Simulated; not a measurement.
# WS2: a W vacancy

What does a W vacancy do to the electrons of WS2 (P6_3/mmc host)? The defect is relaxed in a supercell and its densities are compared with the perfect crystal's.

The COD entry's cell or inner coordinates are ideal or old and differ from later refinements, so a difference from it is no clean test against experiment.

Method: DFT PBE, scalar-relativistic, plane waves, PAW.

## (1) The system as given

Symmetry: P6_3/mmc, No. 194, hexagonal system. Conventional cell: a = 3.180 Å, b = 3.180 Å, c = 12.500 Å, α = 90.00°, β = 90.00°, γ = 120.00°. W (site symmetry -6m2) has 6 S at 2.41 Å in its first shell of neighbours. S (site symmetry 3m) is surrounded by 3 W at 2.41 Å.

As a file:

```
W S
1.0
     9.54000    0.00000    0.00000
    -4.77000    8.26188    0.00000
     0.00000    0.00000   12.50000
W S
18 36
Direct
  0.11111 0.22222 0.25000
  0.11111 0.55556 0.25000
  0.11111 0.88889 0.25000
  0.44444 0.22222 0.25000
  0.44444 0.55556 0.25000
  0.44444 0.88889 0.25000
  0.77778 0.22222 0.25000
  0.77778 0.55556 0.25000
  0.77778 0.88889 0.25000
  0.22222 0.11111 0.75000
  0.22222 0.44444 0.75000
  0.22222 0.77778 0.75000
  0.55556 0.11111 0.75000
  0.55556 0.44444 0.75000
  0.55556 0.77778 0.75000
  0.88889 0.11111 0.75000
  0.88889 0.44444 0.75000
  0.88889 0.77778 0.75000
  0.11111 0.22222 0.62500
  0.11111 0.55556 0.62500
  0.11111 0.88889 0.62500
  0.44444 0.22222 0.62500
  0.44444 0.55556 0.62500
  0.44444 0.88889 0.62500
  0.77778 0.22222 0.62500
  0.77778 0.55556 0.62500
  0.77778 0.88889 0.62500
  0.22222 0.11111 0.12500
  0.22222 0.44444 0.12500
  0.22222 0.77778 0.12500
  0.55556 0.11111 0.12500
  0.55556 0.44444 0.12500
  0.55556 0.77778 0.12500
  0.88889 0.11111 0.12500
  0.88889 0.44444 0.12500
  0.88889 0.77778 0.12500
  0.11111 0.22222 0.87500
  0.11111 0.55556 0.87500
  0.11111 0.88889 0.87500
  0.44444 0.22222 0.87500
  0.44444 0.55556 0.87500
  0.44444 0.88889 0.87500
  0.77778 0.22222 0.87500
  0.77778 0.55556 0.87500
  0.77778 0.88889 0.87500
  0.22222 0.11111 0.37500
  0.22222 0.44444 0.37500
  0.22222 0.77778 0.37500
  0.55556 0.11111 0.37500
  0.55556 0.44444 0.37500
  0.55556 0.77778 0.37500
  0.88889 0.11111 0.37500
  0.88889 0.44444 0.37500
  0.88889 0.77778 0.37500
```

The runs take a perfect supercell of 54 atoms; the defect goes to fractional position (0.111, 0.222, 0.250).

## (2) The perfect supercell

Contents of input.yaml:

```yaml
crystal:
  lattice:
    - [9.54, 0.0, 0.0]
    - [-4.77, 8.261882, 0.0]
    - [0.0, 0.0, 12.5]
  atoms:
    - { symbol: W, position: [0.111111, 0.222222, 0.25] }
    - { symbol: W, position: [0.111111, 0.555556, 0.25] }
    - { symbol: W, position: [0.111111, 0.888889, 0.25] }
    - { symbol: W, position: [0.444444, 0.222222, 0.25] }
    - { symbol: W, position: [0.444444, 0.555556, 0.25] }
    - { symbol: W, position: [0.444444, 0.888889, 0.25] }
    - { symbol: W, position: [0.777778, 0.222222, 0.25] }
    - { symbol: W, position: [0.777778, 0.555556, 0.25] }
    - { symbol: W, position: [0.777778, 0.888889, 0.25] }
    - { symbol: W, position: [0.222222, 0.111111, 0.75] }
    - { symbol: W, position: [0.222222, 0.444444, 0.75] }
    - { symbol: W, position: [0.222222, 0.777778, 0.75] }
    - { symbol: W, position: [0.555556, 0.111111, 0.75] }
    - { symbol: W, position: [0.555556, 0.444444, 0.75] }
    - { symbol: W, position: [0.555556, 0.777778, 0.75] }
    - { symbol: W, position: [0.888889, 0.111111, 0.75] }
    - { symbol: W, position: [0.888889, 0.444444, 0.75] }
    - { symbol: W, position: [0.888889, 0.777778, 0.75] }
    - { symbol: S, position: [0.111111, 0.222222, 0.625] }
    - { symbol: S, position: [0.111111, 0.555556, 0.625] }
    - { symbol: S, position: [0.111111, 0.888889, 0.625] }
    - { symbol: S, position: [0.444444, 0.222222, 0.625] }
    - { symbol: S, position: [0.444444, 0.555556, 0.625] }
    - { symbol: S, position: [0.444444, 0.888889, 0.625] }
    - { symbol: S, position: [0.777778, 0.222222, 0.625] }
    - { symbol: S, position: [0.777778, 0.555556, 0.625] }
    - { symbol: S, position: [0.777778, 0.888889, 0.625] }
    - { symbol: S, position: [0.222222, 0.111111, 0.125] }
    - { symbol: S, position: [0.222222, 0.444444, 0.125] }
    - { symbol: S, position: [0.222222, 0.777778, 0.125] }
    - { symbol: S, position: [0.555556, 0.111111, 0.125] }
    - { symbol: S, position: [0.555556, 0.444444, 0.125] }
    - { symbol: S, position: [0.555556, 0.777778, 0.125] }
    - { symbol: S, position: [0.888889, 0.111111, 0.125] }
    - { symbol: S, position: [0.888889, 0.444444, 0.125] }
    - { symbol: S, position: [0.888889, 0.777778, 0.125] }
    - { symbol: S, position: [0.111111, 0.222222, 0.875] }
    - { symbol: S, position: [0.111111, 0.555556, 0.875] }
    - { symbol: S, position: [0.111111, 0.888889, 0.875] }
    - { symbol: S, position: [0.444444, 0.222222, 0.875] }
    - { symbol: S, position: [0.444444, 0.555556, 0.875] }
    - { symbol: S, position: [0.444444, 0.888889, 0.875] }
    - { symbol: S, position: [0.777778, 0.222222, 0.875] }
    - { symbol: S, position: [0.777778, 0.555556, 0.875] }
    - { symbol: S, position: [0.777778, 0.888889, 0.875] }
    - { symbol: S, position: [0.222222, 0.111111, 0.375] }
    - { symbol: S, position: [0.222222, 0.444444, 0.375] }
    - { symbol: S, position: [0.222222, 0.777778, 0.375] }
    - { symbol: S, position: [0.555556, 0.111111, 0.375] }
    - { symbol: S, position: [0.555556, 0.444444, 0.375] }
    - { symbol: S, position: [0.555556, 0.777778, 0.375] }
    - { symbol: S, position: [0.888889, 0.111111, 0.375] }
    - { symbol: S, position: [0.888889, 0.444444, 0.375] }
    - { symbol: S, position: [0.888889, 0.777778, 0.375] }
basis:
  ecutwfc: 420
  fft_grid_basis: typed
kpoints:
  mp_grid: { grid: [3, 3, 1] }
hamiltonian:
  xc: pbe
  pseudopotentials: { kind: paw }
scf:
  occupations: { method: gaussian, width: 0.05 }
output:
  forces: true
  stress: false
  eigenvalues: true
  bader: false
  write_density: true
  volumetric_format: npy
```

Launch:

```console
$ dft run input.yaml --threads 8 --pin off --max-ram 16384MiB --backend cpu --events-out ev --progress --plain --runs-dir out
```

What it wrote (excerpt; [...] marks lines left out):

```text
Warning: the atoms were moved onto the symmetric positions of the space group found under crystal.symmetry.tolerance 1.0e-5 (fractional; no operation is sought that the atoms, as they stand in a round, miss by more than twice it, and no atom is moved by as much as it), and the run uses [...]
Warning: RAYON_NUM_THREADS=8 ignored (pool sized by the plan → 8); use --threads N
[...]
Pseudopotentials: kind: paw
Pseudopotential: W, paw, valence charge 14, recommended cutoff 420 eV (normal), W.paw
Pseudopotential: S, paw, valence charge 6, recommended cutoff 420 eV (normal), S.paw
Functional definition: PBE
[...]
Crystal: 54 atoms, lattice volume = 985.229 Å³
Basis set: ecut = 420 eV, 19181 PW (Γ), exchange–correlation on 128×128×180 points (8 copies of the dense FFT grid, shifted against one another)
[...]
k-points: 3 of 9
[...]
SCF iter   1: F=—  HF=-219444.885369 eV  |F-HF|=—  |Δ(HF+E_count)|=         —  Δρ=5.01e-3  dr2=1.28e-1  ethr=1.77e-3  ⟨swp⟩=6.0  Hψ=3605  notcnv=0
[...]
SCF iter   7: F=-219444.968546 eV  HF=-219444.968546 eV  |F-HF|=1.50e-8  |Δ(HF+E_count)|=   2.23e-7  Δρ=8.70e-7  dr2=1.22e-8  ethr=2.14e-11  ⟨swp⟩=9.7  Hψ=3632  notcnv=0
[...]
SCF converged after 7 iterations
Free energy (F): -219444.968546 eV
[...]
E sigma→0 (E₀):  -219444.968546 eV
Fermi energy:    11.836224 eV
[...]
--- Forces (eV/Å), atoms counted from 1 ---
  atom   1  W      0.00000000    -0.00000000    -0.00000000
  atom   2  W     -0.00000000    -0.00000000    -0.00000000
  atom   3  W     -0.00000000    -0.00000000    -0.00000000
  atom   4  W      0.00000000    -0.00000000    -0.00000000
  atom   5  W     -0.00000000    -0.00000000    -0.00000000
  atom   6  W     -0.00000000    -0.00000000    -0.00000000
  atom   7  W      0.00000000    -0.00000000    -0.00000000
  atom   8  W      0.00000000    -0.00000000    -0.00000000
[...]
--- Band table (eV) ---
[...]
```

Run time: 6.7 s. Hardware: 8 threads of Arm Neoverse V2, shared host; peak memory 3.9 GiB.

## (3) Relaxing the defect cell

Atoms within 3.2 Å of the site are nudged at random by about 0.03 Å, and the nearest get small starting moments, so that symmetry and spin can break.

input.yaml, as its differences from that of step 2:

```diff
@@ -6,11 +6,10 @@
   atoms:
-    - { symbol: W, position: [0.111111, 0.222222, 0.25] }
-    - { symbol: W, position: [0.111111, 0.555556, 0.25] }
-    - { symbol: W, position: [0.111111, 0.888889, 0.25] }
-    - { symbol: W, position: [0.444444, 0.222222, 0.25] }
-    - { symbol: W, position: [0.444444, 0.555556, 0.25] }
+    - { symbol: W, position: [0.1071680265, 0.5571804649, 0.2484717501] }
+    - { symbol: W, position: [0.1152259891, 0.8915387277, 0.249986804] }
+    - { symbol: W, position: [0.4442394492, 0.2216823195, 0.2468809945] }
+    - { symbol: W, position: [0.4485098466, 0.5526709506, 0.249414944] }
     - { symbol: W, position: [0.444444, 0.888889, 0.25] }
-    - { symbol: W, position: [0.777778, 0.222222, 0.25] }
+    - { symbol: W, position: [0.781498283, 0.2290583442, 0.2531837902] }
     - { symbol: W, position: [0.777778, 0.555556, 0.25] }
-    - { symbol: W, position: [0.777778, 0.888889, 0.25] }
+    - { symbol: W, position: [0.775483138, 0.8821514024, 0.2489167255] }
     - { symbol: W, position: [0.222222, 0.111111, 0.75] }
@@ -33,4 +32,4 @@
     - { symbol: S, position: [0.777778, 0.888889, 0.625] }
-    - { symbol: S, position: [0.222222, 0.111111, 0.125] }
-    - { symbol: S, position: [0.222222, 0.444444, 0.125] }
+    - { symbol: S, position: [0.2160434732, 0.1056687903, 0.1211484968], spin: 0.5 }
+    - { symbol: S, position: [0.2238518497, 0.4481509919, 0.1277821416], spin: 0.5 }
     - { symbol: S, position: [0.222222, 0.777778, 0.125] }
@@ -39,3 +38,3 @@
     - { symbol: S, position: [0.555556, 0.777778, 0.125] }
-    - { symbol: S, position: [0.888889, 0.111111, 0.125] }
+    - { symbol: S, position: [0.8912726428, 0.1130956946, 0.1301643989], spin: 0.5 }
     - { symbol: S, position: [0.888889, 0.444444, 0.125] }
@@ -51,4 +50,4 @@
     - { symbol: S, position: [0.777778, 0.888889, 0.875] }
-    - { symbol: S, position: [0.222222, 0.111111, 0.375] }
-    - { symbol: S, position: [0.222222, 0.444444, 0.375] }
+    - { symbol: S, position: [0.216541607, 0.1085885967, 0.3742943627], spin: 0.5 }
+    - { symbol: S, position: [0.2247928629, 0.4476308449, 0.3764345108], spin: 0.5 }
     - { symbol: S, position: [0.222222, 0.777778, 0.375] }
@@ -57,5 +56,7 @@
     - { symbol: S, position: [0.555556, 0.777778, 0.375] }
-    - { symbol: S, position: [0.888889, 0.111111, 0.375] }
+    - { symbol: S, position: [0.8921083804, 0.1162192331, 0.3741540758], spin: 0.5 }
     - { symbol: S, position: [0.888889, 0.444444, 0.375] }
     - { symbol: S, position: [0.888889, 0.777778, 0.375] }
+magnetization:
+  spin_polarized: true
 basis:
@@ -73,5 +74,10 @@
   stress: false
-  eigenvalues: true
+  eigenvalues: false
   bader: false
-  write_density: true
+  write_density: false
   volumetric_format: npy
+  populations: true
+relax:
+  adjacent_minimum: "off"
+  max_steps: 30
+  f_tol: 0.05
```

Launch:

```console
$ dft run input.yaml --threads 8 --pin off --max-ram 16384MiB --backend cpu --events-out ev --progress --plain --runs-dir out
```

What it wrote:

```text
settings of this run that can trade accuracy for cost: output.eigenvalues: false. Do not mix this run's numbers with those of runs without the same settings; the input reference describes each key
Warning: RAYON_NUM_THREADS=8 ignored (pool sized by the plan → 8); use --threads N
Engine: dft, aarch64-unknown-linux-gnu
[... 4 set-up lines as earlier in the session ...]
  parameter kappa = 0.804
  parameter beta = 0.06672455060314922
  exchange = pbe_x(kappa = kappa, mu = beta*pi^2/3)
  correlation = pbe_c(beta = beta)
Crystal: 53 atoms, lattice volume = 985.229 Å³
Basis set: ecut = 420 eV, 19181 PW (Γ), exchange–correlation on 128×128×180 points (8 copies of the dense FFT grid, shifted against one another)
Bands: 282, of which v1, the nominal top of the filled ones, is band 227 counted from 1 (226 counted from 0)
Symmetry: 1 space group operations
Space group: P1 (ITA 1), of the structure as read, at distance tolerance 1.0e-4 Å
Magnetic group: BNS 1.1 (UNI 1), of the structure as read, at distance tolerance 1.0e-4 Å
k-points: 5 of 9 (time reversal used)
Non-local potential: W, projectors of the file, l = 0: 3, l = 1: 2, l = 2: 2, l = 3: 1
Non-local potential: S, projectors of the file, l = 0: 2, l = 1: 2, l = 2: 2
PAW form: soft (Blöchl's): semilocal exchange-correlation on the pseudo side does not see the compensation charge
PAW one-centre angular grid: W, 590 points (default); XC on 64 Gauss nodes
PAW one-centre angular grid: S, 110 points (default); XC on 64 Gauss nodes
Starting moments: Σ|m| = 3 μB on 6 of 53 sites
Initial wavefunctions: pseudopotential atomic-orbital guess
Functional: x = pbe(κ = 0.804, μ = 0.2195149727645171), c = pbe(β = 0.06672455060314922)
SCF iter   1: F=—  HF=-209056.937154 eV  |F-HF|=—  |Δ(HF+E_count)|=         —  Δρ=2.34e-2 (↑2.26e-2 ↓2.34e-2)  dr2=2.24e1  dr2_m=8.91e-2  M=2.239 μB ∫|m|=2.343 μB  β_m=0.30  ethr=3.10e-3  ⟨swp⟩=6.0  Hψ=11747  notcnv=0
Mixer restart at iter 1: flushing history
preconditioner: auto → Kerker (q_TF=auto, 2.398 Å⁻¹)  [metal: Δε(μ)=0.025 eV  Ē_g=8.572 eV  σ=0.050 eV  W_gap=0.28  n_scr=224 (ndim 8)  ℏωp=21.1 eV  f_vac=0.004  D(μ)=16.66/eV (n_scr^D=96)]
spin=Collinear: Kerker preconditioning applied to the charge; magnetization (m = ρ↑ − ρ↓) channel mixes plain (no charge-response kernel on spin).
SCF iter   2: F=—  HF=-209054.747347 eV  |F-HF|=—  |Δ(HF+E_count)|=    2.19e0  Δρ=1.64e-2 (↑1.57e-2 ↓1.64e-2)  dr2=1.11e1  dr2_m=5.08e-2  M=2.216 μB ∫|m|=2.312 μB  β_m=0.58  ethr=3.10e-3  ⟨swp⟩=2.0  Hψ=3306  notcnv=0  defer=486
SCF iter   3: F=—  HF=-209053.414730 eV  |F-HF|=—  |Δ(HF+E_count)|=    1.33e0  Δρ=4.74e-3 (↑4.49e-3 ↓4.74e-3)  dr2=2.08e0  dr2_m=5.17e-3  M=2.134 μB ∫|m|=2.230 μB  β_m=0.79  ethr=2.44e-3  ⟨swp⟩=2.0  Hψ=4091  notcnv=0  defer=486
SCF iter   4: F=—  HF=-209053.143766 eV  |F-HF|=—  |Δ(HF+E_count)|=   2.71e-1  Δρ=1.64e-3 (↑1.35e-3 ↓1.64e-3)  dr2=2.71e-1  dr2_m=2.80e-3  M=1.822 μB ∫|m|=1.956 μB  β_m=0.90  ethr=4.58e-4  ⟨swp⟩=2.3  Hψ=4130  notcnv=0  defer=484
SCF iter   5: F=—  HF=-209053.140923 eV  |F-HF|=—  |Δ(HF+E_count)|=         —  Δρ=1.13e-3 (↑1.13e-3 ↓1.03e-3)  dr2=1.33e-1  dr2_m=1.05e-3  M=1.681 μB ∫|m|=1.798 μB  β_m=0.90  ethr=5.98e-5  ⟨swp⟩=2.0  Hψ=4215  notcnv=0  defer=484
SCF iter   6: F=—  HF=-209053.153995 eV  |F-HF|=—  |Δ(HF+E_count)|=   1.31e-2  Δρ=5.99e-4 (↑5.99e-4 ↓5.54e-4)  dr2=3.30e-2  dr2_m=1.91e-4  M=1.657 μB ∫|m|=1.757 μB  β_m=0.85  ethr=2.94e-5  ⟨swp⟩=2.0  Hψ=3961  notcnv=0  defer=484
SCF iter   7: F=—  HF=-209053.153591 eV  |F-HF|=—  |Δ(HF+E_count)|=   4.05e-4  Δρ=2.87e-4 (↑2.87e-4 ↓2.63e-4)  dr2=7.49e-3  dr2_m=6.60e-5  M=1.662 μB ∫|m|=1.761 μB  β_m=0.92  ethr=7.28e-6  ⟨swp⟩=2.2  Hψ=3822  notcnv=0  defer=483
[... 123 lines left out ...]
    - { symbol: S, position: [0.7779291701406994, 0.8891839628846547, 0.6245311622271288] }
    - { symbol: S, position: [0.22805732165640347, 0.11330349407536275, 0.12504140809200565] }
    - { symbol: S, position: [0.21972782506286856, 0.4475028465264767, 0.12581977571373348] }
    - { symbol: S, position: [0.223514444623201, 0.7815932102567601, 0.12452358752908964] }
    - { symbol: S, position: [0.5585480916241593, 0.11017739108563598, 0.1245163917689365] }
    - { symbol: S, position: [0.5526602353557766, 0.44461209920191225, 0.12587238979510934] }
    - { symbol: S, position: [0.5519591901230787, 0.7752987911563102, 0.12465128724117788] }
    - { symbol: S, position: [0.8863837060230496, 0.10562187369408733, 0.1257433844289601] }
    - { symbol: S, position: [0.8890257206651746, 0.4418058122954508, 0.12596229348268614] }
    - { symbol: S, position: [0.8915585554224341, 0.7804174046848298, 0.12582448808333183] }
    - { symbol: S, position: [0.11115018215149079, 0.22235464005452493, 0.8754663090607079] }
    - { symbol: S, position: [0.11123848636947706, 0.5556714875116167, 0.875537026576694] }
    - { symbol: S, position: [0.11120680148708073, 0.8891537468672914, 0.8754012299932371] }
    - { symbol: S, position: [0.4444250344688997, 0.22230520846823504, 0.875537397404567] }
    - { symbol: S, position: [0.44433364623001287, 0.5555840829407745, 0.8754089444291223] }
    - { symbol: S, position: [0.444528020519092, 0.8890364454206218, 0.8752789704618317] }
    - { symbol: S, position: [0.7779225351181669, 0.22227094741894624, 0.8754287932577635] }
    - { symbol: S, position: [0.7777939936022233, 0.5556701970652518, 0.8753059667943361] }
    - { symbol: S, position: [0.7778406378278655, 0.8890695562679676, 0.8755145097026924] }
    - { symbol: S, position: [0.21940409426100238, 0.10585408541847782, 0.3740657825105131] }
    - { symbol: S, position: [0.22801677928099304, 0.44825649148346114, 0.3749426360935919] }
    - { symbol: S, position: [0.22347864598089734, 0.775537267659527, 0.37554899239204537] }
    - { symbol: S, position: [0.5518500352101007, 0.11030029676635997, 0.3754732261049692] }
    - { symbol: S, position: [0.5526029141120133, 0.4415935429965527, 0.37416509642831786] }
    - { symbol: S, position: [0.5584030928053363, 0.7818697214073181, 0.37563606685761997] }
    - { symbol: S, position: [0.8859730131433924, 0.11394708007474191, 0.37470080849362] }
    - { symbol: S, position: [0.8916945593961141, 0.44462887031155096, 0.3743033447868622] }
    - { symbol: S, position: [0.8889255178525759, 0.7805044962165768, 0.3741944625746636] }
--- Löwdin populations: 53 sites ---
  site symbol       q [e]    m [muB]
     0      W     13.4479     0.0000
     1      W     13.4481    -0.0000
     2      W     13.4475     0.0000
     3      W     13.4475     0.0000
     4      W     13.5213     0.0000
     5      W     13.4479    -0.0000
     6      W     13.5381     0.0000
     7      W     13.4481    -0.0000
     8      W     13.5285    -0.0000
     9      W     13.5285     0.0000
    10      W     13.5299     0.0000
    11      W     13.5299    -0.0000
    12      W     13.5284    -0.0000
    13      W     13.5299    -0.0000
    14      W     13.5285     0.0000
    15      W     13.5284     0.0000
    16      W     13.5284     0.0000
    17      S      6.1029     0.0000
    18      S      6.1113    -0.0000
    19      S      6.1123     0.0000
    20      S      6.1116     0.0000
    21      S      6.1121    -0.0000
    22      S      6.1153    -0.0000
    23      S      6.1122     0.0000
    24      S      6.1206     0.0000
    25      S      6.1115    -0.0000
    26      S      6.1867    -0.0000
    27      S      6.1852     0.0000
    28      S      6.0955    -0.0000
    29      S      6.0962    -0.0000
    30      S      6.1202    -0.0000
    31      S      6.0956     0.0000
    32      S      6.1841     0.0000
    33      S      6.1201     0.0000
    34      S      6.1198     0.0000
    35      S      6.1030    -0.0000
    36      S      6.1123    -0.0000
    37      S      6.1113    -0.0000
    38      S      6.1121    -0.0000
    39      S      6.1115     0.0000
    40      S      6.1153     0.0000
    41      S      6.1116     0.0000
    42      S      6.1206    -0.0000
    43      S      6.1122     0.0000
    44      S      6.1842     0.0000
    45      S      6.1867    -0.0000
    46      S      6.0954     0.0000
    47      S      6.0960     0.0000
    48      S      6.1202    -0.0000
    49      S      6.0960    -0.0000
    50      S      6.1849    -0.0000
    51      S      6.1199     0.0000
    52      S      6.1200     0.0000
  spilling = 0.008959 (of n_electrons = 454.000000)
settings of this run that can trade accuracy for cost: output.eigenvalues: false. Do not mix this run's numbers with those of runs without the same settings; the input reference describes each key
```

Wall time 9.4 min (8 threads of Arm Neoverse V2, shared host); peak memory 9 GiB.

| step | energy from step 1 (eV) | largest force component (eV/Å) |
| --- | --- | --- |
| 1 | 0.000 | 1.974 |
| 2 | -0.136 | 1.309 |
| 3 | -0.488 | 0.233 |
| 4 | -0.515 | 0.115 |
| 5 | -0.522 | 0.102 |
| 6 | -0.512 | 0.147 |
| 7 | -0.530 | 0.071 |
| 8 | -0.532 | 0.036 |

[end of part 1 of 3]
